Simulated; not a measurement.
# Ca3Ga8: one candidate structure, part 3 of 3

Aim: relax Ca3Ga8 from this start, structure listed in a database for this formula (Immm, No. 71), and see where it ends.

DFT PBE, scalar-relativistic, plane waves, PAW. The steps go on from the part before.

### 4 Variant: occupations.width 0.025

Contents of input.yaml:

```yaml
crystal:
  lattice:
    - [-2.1607317098, 2.1688095214, 12.9057172209]
    - [2.1607317098, -2.1688095214, 12.9057172209]
    - [2.1607317098, 2.1688095214, -12.9057172209]
  atoms:
    - { symbol: Ca, position: [0.0, 0.0, 0.0] }
    - { symbol: Ca, position: [0.8547442194, 0.3547442194, 0.5] }
    - { symbol: Ca, position: [0.1452557806, 0.6452557806, 0.5] }
    - { symbol: Ga, position: [0.2498886982, 0.2498886982, 0.0] }
    - { symbol: Ga, position: [0.7501113018, 0.7501113018, 0.0] }
    - { symbol: Ga, position: [0.4518069261, 0.4518069261, 0.0] }
    - { symbol: Ga, position: [0.5481930739, 0.5481930739, 0.0] }
    - { symbol: Ga, position: [0.5944929311, 0.0944929311, 0.5] }
    - { symbol: Ga, position: [0.4055070689, 0.9055070689, 0.5] }
    - { symbol: Ga, position: [0.6908351254, 0.1908351254, 0.5] }
    - { symbol: Ga, position: [0.3091648746, 0.8091648746, 0.5] }
basis:
  ecutwfc: 420
kpoints:
  mp_grid: { grid: [12, 12, 12] }
hamiltonian:
  xc: pbe
scf:
  occupations: { method: gaussian, width: 0.025 }
output:
  forces: true
  eigenvalues: true
  stress: true
```

The run is started by

```bash
$ dft run input.yaml --threads 4 --pin off --max-ram 10240MiB --backend cpu --events-out ev --progress --plain --runs-dir out
```

Standard output, cut to the lines that bear on the results:

```text
Warning: RAYON_NUM_THREADS=4 ignored (pool sized by the plan → 4); use --threads N
[...]
Pseudopotentials: kind: paw
Pseudopotential: Ca, paw, valence charge 10, recommended cutoff 420 eV (normal), Ca.paw
Pseudopotential: Ga, paw, valence charge 13, recommended cutoff 420 eV (normal), Ga.paw
Functional definition: PBE
[...]
Crystal: 11 atoms, lattice volume = 241.916 Å³
[...]
  atom   5  Ga     0.00000000     0.00000000     0.00265155
  atom   6  Ga     0.00000000     0.00000000     0.00485473
  atom   7  Ga    -0.00000000     0.00000000    -0.00485473
  atom   8  Ga     0.00000000     0.00000000    -0.00260406
[...]
--- Stress (GPa, compression-positive) ---
       -0.057393      -0.000000      -0.000000
       -0.000000       0.005709      -0.000000
       -0.000000      -0.000000       0.003324
  P = ⅓ Tr σ = -0.0161 GPa (-0.161 kbar)
--- Band table (eV; the first three rows and the last of 280) ---
[...]
```

It took 86 s on 4 threads of Arm Neoverse V1, shared host; peak memory 3.2 GiB.

```tsv
run	ending	energy change	pressure (GPa)	gap (eV)	force (eV/Å)	cycles	time
step 3	converged	0	0.0	0.00	0.00	-	8.7 min
variant	converged	0.0 meV/atom (σ→0)	0.0	0.00	0.00	9	86 s
```

Changing the smearing leaves the energy as it was (0.0 meV/atom).

### 5 Results

This closing draws on all 3 parts. Changes of volume or cell count from the first structure of part 1.

Formation energies count from the elements, computed with the same settings in runs not shown here.

| quantity | value |
| --- | --- |
| cell (conventional) | a = 4.321 Å, b = 4.338 Å, c = 25.811 Å, α = 90.00°, β = 90.00°, γ = 90.00° |
| space group | Immm (No. 71) |
| volume | 21.99 Å³/atom |
| gap on the mesh | none (metal) |
| formation energy from the elements | -0.438 eV/atom |

In words: The space group stayed Immm, and from the first guess the volume went from 21.27 to 21.99 Å³/atom. With -0.44 eV/atom it lies under the elements, which doesn't yet make it stable against other compounds of them.
